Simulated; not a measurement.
# Te2Mo: Al on a Mo site, part 2 of 4

What does Al on a Mo site do to the electrons of Te2Mo (P2_1/m host)? The defect is relaxed in a supercell and its densities are compared with the perfect crystal's.

DFT PBE, scalar-relativistic, plane waves, PAW.

## 3. Relaxing the defect cell

Atoms within 3.2 Å of the site are nudged at random by about 0.03 Å, and the nearest get small starting moments, so that symmetry and spin can break.

File input.yaml:

```yaml
crystal:
  lattice:
    - [-6.33, 3.469, 0.0]
    - [-6.33, -6.938, 0.0]
    - [-0.946795, 0.0, 13.827624]
  atoms:
    - { symbol: Te, position: [0.5441189304, 0.8942166973, 0.3499072256], spin: 0.5 }
    - { symbol: Te, position: [0.8788, 0.5644, 0.3516] }
    - { symbol: Te, position: [0.212134, 0.231067, 0.3516] }
    - { symbol: Te, position: [0.782472795, 0.7677857799, 0.6465797568], spin: 0.5 }
    - { symbol: Te, position: [0.1212, 0.4356, 0.6484] }
    - { symbol: Te, position: [0.4496451553, 0.1046895373, 0.6480720614], spin: 0.5 }
    - { symbol: Te, position: [0.6908, 0.7204, 0.1045] }
    - { symbol: Te, position: [0.024134, 0.387067, 0.1045] }
    - { symbol: Te, position: [0.357466, 0.053733, 0.1045] }
    - { symbol: Te, position: [0.642534, 0.946267, 0.8955] }
    - { symbol: Te, position: [0.975866, 0.612933, 0.8955] }
    - { symbol: Te, position: [0.3092, 0.2796, 0.8955] }
    - { symbol: Te, position: [0.185334, 0.717667, 0.1486] }
    - { symbol: Te, position: [0.518666, 0.384333, 0.1486] }
    - { symbol: Te, position: [0.852, 0.051, 0.1486] }
    - { symbol: Te, position: [0.148, 0.949, 0.8514] }
    - { symbol: Te, position: [0.481334, 0.615667, 0.8514] }
    - { symbol: Te, position: [0.814666, 0.282333, 0.8514] }
    - { symbol: Te, position: [0.0460225731, 0.8940566891, 0.3965598424], spin: 0.5 }
    - { symbol: Te, position: [0.379134, 0.564567, 0.3955] }
    - { symbol: Te, position: [0.7216943237, 0.2271232058, 0.3919850931], spin: 0.5 }
    - { symbol: Te, position: [0.287534, 0.768767, 0.6045] }
    - { symbol: Te, position: [0.620866, 0.435433, 0.6045] }
    - { symbol: Te, position: [0.9486601702, 0.1028358764, 0.6044919002] }
    - { symbol: Al, position: [0.7128871978, 0.9797495673, 0.5062055192], spin: 0.5 }
    - { symbol: Mo, position: [0.037934, 0.643967, 0.5066] }
    - { symbol: Mo, position: [0.371266, 0.310633, 0.5066] }
    - { symbol: Mo, position: [0.6305012654, 0.6786259293, 0.4950553411] }
    - { symbol: Mo, position: [0.962066, 0.356033, 0.4934] }
    - { symbol: Mo, position: [0.2910277894, 0.0279072473, 0.4932085031] }
    - { symbol: Mo, position: [0.961134, 0.855567, 0.0074] }
    - { symbol: Mo, position: [0.294466, 0.522233, 0.0074] }
    - { symbol: Mo, position: [0.6278, 0.1889, 0.0074] }
    - { symbol: Mo, position: [0.3722, 0.8111, 0.9926] }
    - { symbol: Mo, position: [0.705534, 0.477767, 0.9926] }
    - { symbol: Mo, position: [0.038866, 0.144433, 0.9926] }
magnetization:
  spin_polarized: true
basis:
  ecutwfc: 420
  fft_grid_basis: typed
kpoints:
  mp_grid: { grid: [2, 1, 1] }
hamiltonian:
  xc: pbe
  pseudopotentials: { kind: paw }
scf:
  occupations: { method: gaussian, width: 0.05 }
output:
  forces: true
  stress: false
  eigenvalues: false
  bader: false
  write_density: false
  volumetric_format: npy
  populations: true
relax:
  adjacent_minimum: "off"
  max_steps: 30
  f_tol: 0.05
```

Started as:

```
$ dft run input.yaml --threads 8 --pin off --max-ram 16384MiB --backend cpu --events-out ev --progress --plain --runs-dir out
```

Output:

```text
settings of this run that can trade accuracy for cost: output.eigenvalues: false. Do not mix this run's numbers with those of runs without the same settings; the input reference describes each key
Warning: RAYON_NUM_THREADS=8 ignored (pool sized by the plan → 8); use --threads N
Engine: dft, aarch64-unknown-linux-gnu
Pseudopotentials: kind: paw
Pseudopotential: Te, paw, valence charge 16, recommended cutoff 420 eV (normal), Te.paw
Pseudopotential: Al, paw, valence charge 3, recommended cutoff 420 eV (normal), Al.paw
Pseudopotential: Mo, paw, valence charge 14, recommended cutoff 420 eV (normal), Mo.paw
Functional definition: PBE
  parameter kappa = 0.804
  parameter beta = 0.06672455060314922
  exchange = pbe_x(kappa = kappa, mu = beta*pi^2/3)
  correlation = pbe_c(beta = beta)
Crystal: 36 atoms, lattice volume = 910.913 Å³
Basis set: ecut = 420 eV, 17775 PW (Γ), exchange–correlation on 100×128×192 points (8 copies of the dense FFT grid, shifted against one another)
Bands: 327, of which v1, the nominal top of the filled ones, is band 271 counted from 1 (270 counted from 0)
Symmetry: 1 space group operations
Space group: P1 (ITA 1), of the structure as read, at distance tolerance 9.7e-5 Å
Magnetic group: BNS 1.1 (UNI 1), of the structure as read, at distance tolerance 9.7e-5 Å
k-points: 2
Non-local potential: Te, projectors of the file, l = 0: 2, l = 1: 2, l = 2: 2, l = 3: 2
Non-local potential: Al, projectors of the file, l = 0: 2, l = 1: 2, l = 2: 1
Non-local potential: Mo, projectors of the file, l = 0: 3, l = 1: 2, l = 2: 2, l = 3: 1
PAW form: soft (Blöchl's): semilocal exchange-correlation on the pseudo side does not see the compensation charge
PAW one-centre angular grid: Te, 590 points (default); XC on 64 Gauss nodes
PAW one-centre angular grid: Al, 110 points (default); XC on 64 Gauss nodes
PAW one-centre angular grid: Mo, 590 points (default); XC on 64 Gauss nodes
Initial density: superposition of atomic densities (chi_scale 0.1, normalization cell, long waves kept (reshape's long-wave potential 0.12 eV rms))
Starting moments: Σ|m| = 3 μB on 6 of 36 sites
Initial wavefunctions: pseudopotential atomic-orbital guess
Functional: x = pbe(κ = 0.804, μ = 0.2195149727645171), c = pbe(β = 0.06672455060314922)
SCF iter   1: F=—  HF=-222585.953117 eV  |F-HF|=—  |Δ(HF+E_count)|=         —  Δρ=2.39e-2 (↑2.36e-2 ↓2.39e-2)  dr2=2.76e1  dr2_m=8.47e-2  M=0.514 μB ∫|m|=0.968 μB  β_m=0.30  ethr=3.10e-3  ⟨swp⟩=6.0  Hψ=4748  notcnv=0  defer=16
Mixer restart at iter 1: flushing history
preconditioner: auto → Kerker (q_TF=auto, 2.501 Å⁻¹)  [metal: Δε(μ)=0.045 eV  Ē_g=7.598 eV  σ=0.050 eV  W_gap=0.41  n_scr=236 (ndim 8)  ℏωp=18.0 eV  f_vac=0.011  D(μ)=20.80/eV (n_scr^D=128)]
spin=Collinear: Kerker preconditioning applied to the charge; magnetization (m = ρ↑ − ρ↓) channel mixes plain (no charge-response kernel on spin).
SCF iter   2: F=—  HF=-222583.044644 eV  |F-HF|=—  |Δ(HF+E_count)|=    2.91e0  Δρ=1.53e-2 (↑1.49e-2 ↓1.53e-2)  dr2=1.46e1  dr2_m=4.59e-2  M=0.555 μB ∫|m|=0.879 μB  β_m=0.50  ethr=3.10e-3  ⟨swp⟩=2.0  Hψ=1536  notcnv=0  defer=194
SCF iter   3: F=—  HF=-222581.285156 eV  |F-HF|=—  |Δ(HF+E_count)|=    1.76e0  Δρ=7.15e-3 (↑6.74e-3 ↓7.15e-3)  dr2=5.92e0  dr2_m=1.17e-2  M=0.481 μB ∫|m|=0.685 μB  β_m=0.75  ethr=2.70e-3  ⟨swp⟩=2.0  Hψ=1500  notcnv=0  defer=194
SCF iter   4: F=—  HF=-222580.612459 eV  |F-HF|=—  |Δ(HF+E_count)|=   6.73e-1  Δρ=5.88e-3 (↑5.57e-3 ↓5.88e-3)  dr2=5.54e0  dr2_m=1.66e-3  M=0.264 μB ∫|m|=0.401 μB  β_m=0.59  ethr=1.09e-3  ⟨swp⟩=2.0  Hψ=1966  notcnv=0  defer=194
SCF iter   5: F=—  HF=-222580.323545 eV  |F-HF|=—  |Δ(HF+E_count)|=   2.89e-1  Δρ=1.65e-3 (↑1.65e-3 ↓1.62e-3)  dr2=2.94e-1  dr2_m=5.18e-4  M=0.341 μB ∫|m|=0.496 μB  β_m=0.77  ethr=1.02e-3  ⟨swp⟩=2.0  Hψ=1386  notcnv=0  defer=194
SCF iter   6: F=—  HF=-222580.331694 eV  |F-HF|=—  |Δ(HF+E_count)|=         —  Δρ=2.49e-3 (↑2.49e-3 ↓1.88e-3)  dr2=5.26e-1  dr2_m=2.61e-3  M=0.488 μB ∫|m|=0.632 μB  β_m=0.77  ethr=5.44e-5  ⟨swp⟩=2.0  Hψ=1935  notcnv=0  defer=194
SCF iter   7: F=—  HF=-222580.337225 eV  |F-HF|=—  |Δ(HF+E_count)|=   5.53e-3  Δρ=2.32e-3 (↑2.32e-3 ↓2.24e-3)  dr2=5.30e-1  dr2_m=1.91e-4  M=0.445 μB ∫|m|=0.639 μB  β_m=0.57  ethr=5.44e-5  ⟨swp⟩=2.0  Hψ=2289  notcnv=0  defer=194
SCF iter   8: F=—  HF=-222580.305511 eV  |F-HF|=—  |Δ(HF+E_count)|=   3.17e-2  Δρ=5.87e-4 (↑5.87e-4 ↓5.01e-4)  dr2=3.80e-2  dr2_m=1.61e-4  M=0.470 μB ∫|m|=0.670 μB  β_m=0.71  ethr=5.44e-5  ⟨swp⟩=2.0  Hψ=1407  notcnv=0  defer=194
preconditioner: auto → Resta (q_TF=auto, 2.501 Å⁻¹)  ε∞=7.0  [insulator: Δε(μ)=0.104 eV  Ē_g=7.335 eV  σ=0.050 eV  W_gap=0.56  n_scr=236 (ndim 8)  ℏωp=18.0 eV  f_vac=0.022  D(μ)=16.34/eV (n_scr^D=84)  ε∞_Penn≈7.0]
spin=Collinear: Resta preconditioning applied to the charge; magnetization (m = ρ↑ − ρ↓) channel mixes plain (no charge-response kernel on spin).
SCF iter   9: F=—  HF=-222580.308934 eV  |F-HF|=—  |Δ(HF+E_count)|=   3.42e-3  Δρ=7.06e-4 (↑7.06e-4 ↓6.43e-4)  dr2=5.45e-2  dr2_m=2.47e-5  M=0.460 μB ∫|m|=0.682 μB  β_m=0.71  ethr=7.03e-6  ⟨swp⟩=2.0  Hψ=1585  notcnv=0  defer=194
SCF iter  10: F=—  HF=-222580.306297 eV  |F-HF|=—  |Δ(HF+E_count)|=   2.64e-3  Δρ=1.50e-4 (↑1.50e-4 ↓1.18e-4)  dr2=1.78e-3  dr2_m=2.62e-5  M=0.453 μB ∫|m|=0.701 μB  β_m=0.78  ethr=7.03e-6  ⟨swp⟩=1.8  Hψ=1342  notcnv=0  defer=194
SCF iter  11: F=—  HF=-222580.306782 eV  |F-HF|=—  |Δ(HF+E_count)|=   4.85e-4  Δρ=1.71e-4 (↑1.71e-4 ↓1.59e-4)  dr2=3.28e-3  dr2_m=6.49e-6  M=0.453 μB ∫|m|=0.705 μB  β_m=0.78  ethr=3.29e-7  ⟨swp⟩=2.0  Hψ=1894  notcnv=0  defer=194
SCF iter  12: F=—  HF=-222580.306652 eV  |F-HF|=—  |Δ(HF+E_count)|=   1.30e-4  Δρ=5.69e-5 (↑5.69e-5 ↓5.65e-5)  dr2=3.69e-4  dr2_m=5.22e-6  M=0.447 μB ∫|m|=0.702 μB  β_m=0.72  ethr=3.29e-7  ⟨swp⟩=2.0  Hψ=1459  notcnv=0  defer=194
SCF iter  13: F=—  HF=-222580.306653 eV  |F-HF|=—  |Δ(HF+E_count)|=   1.21e-6  Δρ=3.88e-5 (↑3.88e-5 ↓3.29e-5)  dr2=1.21e-4  dr2_m=2.27e-6  M=0.446 μB ∫|m|=0.701 μB  β_m=0.65  ethr=6.82e-8  ⟨swp⟩=2.0  Hψ=1459  notcnv=0  defer=194
SCF iter  14: F=—  HF=-222580.306655 eV  |F-HF|=—  |Δ(HF+E_count)|=   2.14e-6  Δρ=2.64e-5 (↑2.64e-5 ↓2.18e-5)  dr2=4.89e-5  dr2_m=9.32e-7  M=0.446 μB ∫|m|=0.700 μB  β_m=0.54  ethr=1.16e-8  ⟨swp⟩=2.0  Hψ=3538  notcnv=0
SCF iter  15: F=—  HF=-222580.306654 eV  |F-HF|=—  |Δ(HF+E_count)|=   1.13e-6  Δρ=1.43e-5 (↑1.17e-5 ↓1.43e-5)  dr2=1.14e-5  dr2_m=5.65e-7  M=0.446 μB ∫|m|=0.699 μB  β_m=0.53  ethr=9.03e-9  ⟨swp⟩=3.0  Hψ=2556  notcnv=0
SCF iter  16: F=—  HF=-222580.306654 eV  |F-HF|=—  |Δ(HF+E_count)|=   2.30e-7  Δρ=1.03e-5 (↑8.66e-6 ↓1.03e-5)  dr2=6.50e-6  dr2_m=3.61e-7  M=0.446 μB ∫|m|=0.699 μB  β_m=0.59  ethr=2.10e-9  ⟨swp⟩=2.0  Hψ=2396  notcnv=0
SCF iter  17: F=—  HF=-222580.306654 eV  |F-HF|=—  |Δ(HF+E_count)|=   3.59e-7  Δρ=1.44e-5 (↑1.44e-5 ↓8.05e-6)  dr2=1.33e-5  dr2_m=5.53e-7  M=0.445 μB ∫|m|=0.698 μB  β_m=0.50  ethr=1.20e-9  ⟨swp⟩=2.0  Hψ=2387  notcnv=0  recentre
SCF iter  18: F=-222580.306654 eV  HF=-222580.306655 eV  |F-HF|=1.09e-6  |Δ(HF+E_count)|=   1.91e-7  Δρ=5.96e-6 (↑3.79e-6 ↓5.96e-6)  dr2=1.30e-6  dr2_m=1.39e-7  M=0.445 μB ∫|m|=0.698 μB  ethr=1.20e-9  ⟨swp⟩=2.0  Hψ=2405  notcnv=0
SCF 1 converged in 18 iterations: F = -222580.306654 eV  dr2 = 1.30e-6
relax step   1: F+E_penalty+E_count = -222580.30665354 eV  Δ(F+E_penalty+E_count) = +0.000e0 eV  max|allowed force component| = 8.924e-1 eV/Å  Δτ_max = 0.0000 Å  (18 SCF iters, dr2 threshold 6.25e-5 eV, accepted)
[... from here on, the SCF cycles and remarks between the steps are left out ...]
relax step   2: F+E_penalty+E_count = -222580.59786100 eV  Δ(F+E_penalty+E_count) = -2.912e-1 eV  max|allowed force component| = 7.581e-1 eV/Å  Δτ_max = 0.1948 Å  (14 SCF iters, dr2 threshold 4.98e-5 eV, accepted)
relax step   3: F+E_penalty+E_count = -222580.86859002 eV  Δ(F+E_penalty+E_count) = -2.707e-1 eV  max|allowed force component| = 5.469e-1 eV/Å  Δτ_max = 0.0852 Å  (14 SCF iters, dr2 threshold 3.59e-5 eV, accepted)
relax step   4: F+E_penalty+E_count = -222581.06263202 eV  Δ(F+E_penalty+E_count) = -1.940e-1 eV  max|allowed force component| = 5.854e-1 eV/Å  Δτ_max = 0.2000 Å  (13 SCF iters, dr2 threshold 1.00e-4 eV, accepted)
relax step   5: F+E_penalty+E_count = -222581.07371618 eV  Δ(F+E_penalty+E_count) = -1.108e-2 eV  max|allowed force component| = 6.076e-1 eV/Å  Δτ_max = 0.1248 Å  (12 SCF iters, dr2 threshold 1.00e-4 eV, accepted)
relax step   6: F+E_penalty+E_count = -222581.12816291 eV  Δ(F+E_penalty+E_count) = -5.445e-2 eV  max|allowed force component| = 1.873e-1 eV/Å  Δτ_max = 0.0970 Å  (7 SCF iters, dr2 threshold 1.00e-4 eV, accepted)
relax step   7: F+E_penalty+E_count = -222581.13785152 eV  Δ(F+E_penalty+E_count) = -9.689e-3 eV  max|allowed force component| = 1.287e-1 eV/Å  Δτ_max = 0.0174 Å  (9 SCF iters, dr2 threshold 3.33e-6 eV, accepted)
relax step   8: F+E_penalty+E_count = -222581.13237874 eV  Δ(F+E_penalty+E_count) = +5.473e-3 eV  max|allowed force component| = 1.304e-1 eV/Å  Δτ_max = 0.0778 Å  (15 SCF iters, rejected (line search))
relax step   9: F+E_penalty+E_count = -222581.14687652 eV  Δ(F+E_penalty+E_count) = -9.025e-3 eV  max|allowed force component| = 1.181e-1 eV/Å  Δτ_max = 0.0389 Å  (12 SCF iters, accepted)
relax step  10: F+E_penalty+E_count = -222581.14006068 eV  Δ(F+E_penalty+E_count) = +6.816e-3 eV  max|allowed force component| = 2.842e-1 eV/Å  Δτ_max = 0.0500 Å  (8 SCF iters, dr2 threshold 6.59e-6 eV, rejected (line search))
relax step  11: F+E_penalty+E_count = -222581.15215861 eV  Δ(F+E_penalty+E_count) = -5.282e-3 eV  max|allowed force component| = 3.345e-2 eV/Å  Δτ_max = 0.0218 Å  (10 SCF iters, accepted)
SCF converged after 10 iterations
Magnetization: 0.0000 μB (270.5000 up, 270.5000 down)
Absolute magnetization: 0.0001 μB (∫|ρ↑−ρ↓|, with the PAW one-centre terms)
Spin contamination: 0.0000 ħ² per cell (⟨S²⟩ above its minimum at these occupations)
Per-site moments (μB) at R_I (Å): [(-5.122895564013533e-7, 1.112499222112626), (-6.626850459166734e-7, 1.092814864544718), (-3.037397684474837e-7, 1.095757833206211), (3.9731921133945726e-8, 1.0914533827021813), (-5.371992697202623e-8, 1.1091166945583295), (-9.850432581356753e-8, 1.1056327248085303), (1.0678402474525238e-7, 1.16128093314869), (4.6932278661960314e-7, 1.1595858181445238), (4.263056507993539e-7, 1.16715836030678), (3.8831573159756417e-7, 1.162789966904334), (4.0778540050841047e-7, 1.1653523058212991), (2.2963800321945302e-7, 1.158502685899012), (1.9100780557280952e-7, 1.113505660214504), (2.35861362988864e-8, 1.1102705963420245), (8.007013465423334e-8, 1.1134000481752846), (2.7949237850110037e-7, 1.1150460289492312), (5.343816892048079e-8, 1.115944477709199), (2.889145929188532e-7, 1.1089930162799888), (-2.1521725184786566e-7, 1.1268451942317403), (-4.4301286577639983e-7, 1.140949481895416), (6.420133822989171e-7, 1.1293371093176112), (-1.4955209592196483e-7, 1.175597489492514), (-4.527403300240616e-7, 1.106121388068555), (-2.0464096414074534e-7, 1.096411213846135), (2.7191339564157676e-8, 1.112499222112626), (-4.482068977220287e-6, 1.1101587549835927), (6.896504163121198e-8, 1.1091166945583295), (2.701443566095974e-5, 1.0914533827021813), (2.5587716114522864e-6, 1.1254226367334361), (-5.535551163454454e-6, 1.095757833206211), (-4.354819677793849e-7, 1.113505660214504), (1.6559913326077821e-6, 1.1102705963420245), (1.354134910304314e-7, 1.1134000481752846), (9.339313809376005e-7, 1.1149593270831228), (3.9879621234128316e-8, 1.115944477709199), (-1.048651788255793e-7, 1.1089930162799888)]
Free energy (F): -222581.152159 eV
Harris-Foulkes:  -222581.152159 eV  (|F-HF|=3.24e-8)
Internal energy: -222581.142942 eV  (E = F + TS)
E sigma→0 (E₀):  -222581.147550 eV
Entropy (-TS):   -0.009216 eV (-0.256 meV/atom)
Fermi energy:    12.289476 eV
--- Per-component energies (eV) ---
  E_band       = -6905.007918
  E_kinetic    = 9229.365287
  E_local      = -44387.744083  (includes V_loc(G=0)·N_el)
  E_nonlocal   = -5854.824598
  E_hartree    = 24942.451538
  E_xc         = -5049.958171
  E_vxc        = -5060.190806  (∫ρ·V_xc dr)
  E_paw        = -147585.450198  (= ΣΔE_a)
  E_vpaw       = -10716.518017  (= ΣTr[D̂ρ^β])
  E_aug_tail   = -0.003956  (compensation charges beyond the density's cutoff)
  E_ewald      = -53874.978760
  E_smearing   = -0.009216  (= −TS)
  E_closure    = -0.000000  (closes the sum)
  Σ components = -222581.152159   (vs F -222581.152159, Δ=0.00e0)
--- Forces (eV/Å), atoms counted from 1 ---
  atom   1  Te    -0.00514776     0.00339238    -0.00562586
  atom   2  Te    -0.00821682    -0.00351174    -0.00302288
  atom   3  Te     0.00618976    -0.00529428     0.00283609
  atom   4  Te     0.00633285    -0.00385700     0.00972068
  atom   5  Te    -0.00640935    -0.00152416    -0.00678736
  atom   6  Te    -0.00046093     0.00710373     0.00757981
  atom   7  Te    -0.00253425     0.00012320    -0.00607646
  atom   8  Te    -0.00126593    -0.00304706    -0.00081450
  atom   9  Te     0.00006282     0.00269255     0.00172912
  atom  10  Te     0.00263283     0.00008033    -0.00172868
  atom  11  Te     0.00236808    -0.00335153    -0.00533322
  atom  12  Te    -0.00026710     0.00552034    -0.00128919
  atom  13  Te    -0.00530000     0.00180014    -0.00173635
  atom  14  Te    -0.00175180    -0.00271161    -0.00135553
  atom  15  Te     0.00287417     0.00355164     0.00246267
  atom  16  Te    -0.00077238     0.00103345    -0.00094956
  atom  17  Te    -0.00425848     0.00018114    -0.00187958
  atom  18  Te    -0.00006324    -0.00084962    -0.00119117
  atom  19  Te    -0.00598831    -0.01328852     0.00587307
  atom  20  Te     0.00632914    -0.00485449     0.00370241
  atom  21  Te    -0.00620560    -0.01169411     0.00345659
  atom  22  Te    -0.00844001    -0.00659979     0.00891936
  atom  23  Te    -0.00171869     0.00698556    -0.00267447
  atom  24  Te    -0.00523460     0.00335024    -0.00413344
  atom  25  Al    -0.01113083     0.00970800    -0.00621466
  atom  26  Mo     0.01308952     0.03344529    -0.00491739
  atom  27  Mo     0.00302838     0.01188401    -0.00993715
  atom  28  Mo     0.01174754     0.00195397    -0.00677819
  atom  29  Mo     0.00477517    -0.00707724     0.00677433
  atom  30  Mo    -0.00035204    -0.02259992    -0.00522676
  atom  31  Mo     0.00480639     0.01394695     0.00676813
  atom  32  Mo     0.00598977     0.00139002     0.01728490
  atom  33  Mo     0.00175778    -0.01424525    -0.00286609
  atom  34  Mo     0.00358023    -0.01939984     0.00242849
  atom  35  Mo     0.00217114     0.01360659     0.00219317
  atom  36  Mo    -0.00225454     0.00213523    -0.00113884
  max |Σ_I F_I| component: 5.15e-5 eV/Å
--- Relaxed structure (11 steps of the walk, 9 accepted, 0 SCFs on fresh bases) ---
  F+E_penalty+E_count = -222581.15215861 eV   max|allowed force component| = 3.345e-2 eV/Å
  atoms:
    - { symbol: Te, position: [0.5301750361459162, 0.888043638478467, 0.36715777640760283] }
    - { symbol: Te, position: [0.8921250333155829, 0.5618222467688628, 0.3463542951920559] }
    - { symbol: Te, position: [0.20686938746542477, 0.2396475599821845, 0.34459869934356774] }
    - { symbol: Te, position: [0.7945078563836303, 0.7567067442599393, 0.645937131555151] }
    - { symbol: Te, position: [0.11008812471957301, 0.4313903688043047, 0.6522626423979466] }
    - { symbol: Te, position: [0.4429493744029576, 0.10083048468695813, 0.6426050184896437] }
    - { symbol: Te, position: [0.6917682984041401, 0.7231296340286231, 0.10520406157180431] }
    - { symbol: Te, position: [0.02502977046933521, 0.3890821401454124, 0.10474829940962649] }
    - { symbol: Te, position: [0.3584556512755827, 0.05509649800241209, 0.1050204442411818] }
    - { symbol: Te, position: [0.6468021964937939, 0.947435289585393, 0.8950087006017734] }
    - { symbol: Te, position: [0.9806160999255499, 0.6141515280618499, 0.8959972753187466] }
    - { symbol: Te, position: [0.3132848135734372, 0.2815763439712205, 0.89438445452943] }
    - { symbol: Te, position: [0.19290813529788123, 0.7221734124334204, 0.15069004765044444] }
    - { symbol: Te, position: [0.5268760679785736, 0.387647060305257, 0.1510470771597361] }
    - { symbol: Te, position: [0.8597705140462133, 0.05616738490947782, 0.15122000121864426] }
    - { symbol: Te, position: [0.14649064535612596, 0.9475932414159629, 0.8494120844588714] }
    - { symbol: Te, position: [0.4780163405072662, 0.6139228088469777, 0.8483654954521349] }
    - { symbol: Te, position: [0.8103947085951516, 0.2819781256906708, 0.8495628530394498] }
    - { symbol: Te, position: [0.042348341355989964, 0.8941306437890336, 0.3918535243668475] }
    - { symbol: Te, position: [0.38547711307859933, 0.5593269770948138, 0.38721399104000703] }
    - { symbol: Te, position: [0.702224614395407, 0.2301907565998633, 0.39197812528202536] }
    - { symbol: Te, position: [0.3031361432058812, 0.773269848935687, 0.5980037915838866] }
    - { symbol: Te, position: [0.6151893638199918, 0.42636579179140105, 0.6092089428909855] }
    - { symbol: Te, position: [0.9493049575156491, 0.1082819695365275, 0.620306680492718] }
    - { symbol: Al, position: [0.7161208284458358, 0.9818283497028294, 0.5054624234055668] }
    - { symbol: Mo, position: [0.0512123944118773, 0.6309002402126297, 0.503154127668652] }
    - { symbol: Mo, position: [0.3488250815280678, 0.31944903128963814, 0.503775726340294] }
    - { symbol: Mo, position: [0.6579102118462555, 0.6572706549362174, 0.4963440011762102] }
    - { symbol: Mo, position: [0.9551166226173731, 0.3480860897123854, 0.4930386078861048] }
    - { symbol: Mo, position: [0.24775478618572577, 0.05003003744231134, 0.4944403261222375] }
    - { symbol: Mo, position: [0.9669251782576904, 0.8587873126479455, 0.009733414914785904] }
    - { symbol: Mo, position: [0.3019217734636382, 0.521847117218022, 0.009813134044435864] }
    - { symbol: Mo, position: [0.6339001985299914, 0.1902626202218585, 0.009565642094067073] }
    - { symbol: Mo, position: [0.372967189829219, 0.8106350190507124, 0.9904525436626798] }
    - { symbol: Mo, position: [0.7041970924088095, 0.48075314363099786, 0.9907450677049483] }
    - { symbol: Mo, position: [0.036304255047861944, 0.14764741550973035, 0.9900988141857359] }
--- Löwdin populations: 36 sites ---
  site symbol       q [e]    m [muB]
     0     Te     15.9211    -0.0000
     1     Te     15.8542    -0.0000
     2     Te     15.8459    -0.0000
     3     Te     15.8735     0.0000
     4     Te     15.8598     0.0000
     5     Te     15.8903    -0.0000
     6     Te     15.9405     0.0000
     7     Te     15.9335     0.0000
     8     Te     15.9602     0.0000
     9     Te     15.9477     0.0000
    10     Te     15.9499     0.0000
    11     Te     15.9496     0.0000
    12     Te     15.8711     0.0000
    13     Te     15.8596     0.0000
    14     Te     15.8698     0.0000
    15     Te     15.8745     0.0000
    16     Te     15.8699     0.0000
    17     Te     15.8632     0.0000
    18     Te     15.9523    -0.0000
    19     Te     15.9092    -0.0000
    20     Te     15.9817     0.0000
    21     Te     16.0364    -0.0000
    22     Te     15.9083    -0.0000
    23     Te     15.8888    -0.0000
    24     Al      3.0096     0.0000
    25     Mo     13.9791    -0.0000
    26     Mo     13.9753     0.0000
    27     Mo     13.9770     0.0000
    28     Mo     13.9954     0.0000
    29     Mo     13.9664    -0.0000
    30     Mo     13.9940    -0.0000
    31     Mo     13.9975     0.0000
    32     Mo     14.0003     0.0000
    33     Mo     13.9941     0.0000
    34     Mo     14.0031     0.0000
    35     Mo     13.9951    -0.0000
  spilling = 0.004255 (of n_electrons = 541.000000)
settings of this run that can trade accuracy for cost: output.eigenvalues: false. Do not mix this run's numbers with those of runs without the same settings; the input reference describes each key
```

Wall time 3.9 min (8 threads of Arm Neoverse V2, shared host); peak memory 4.6 GiB.

```csv
step,energy from step 1 (eV),largest force component (eV/Å)
1,0.000,0.892
2,-0.291,0.758
3,-0.562,0.547
4,-0.756,0.585
5,-0.767,0.608
6,-0.822,0.187
7,-0.831,0.129
8,-0.826,0.130
9,-0.840,0.118
10,-0.833,0.284
11,-0.846,0.033
```

[end of part 2 of 4]
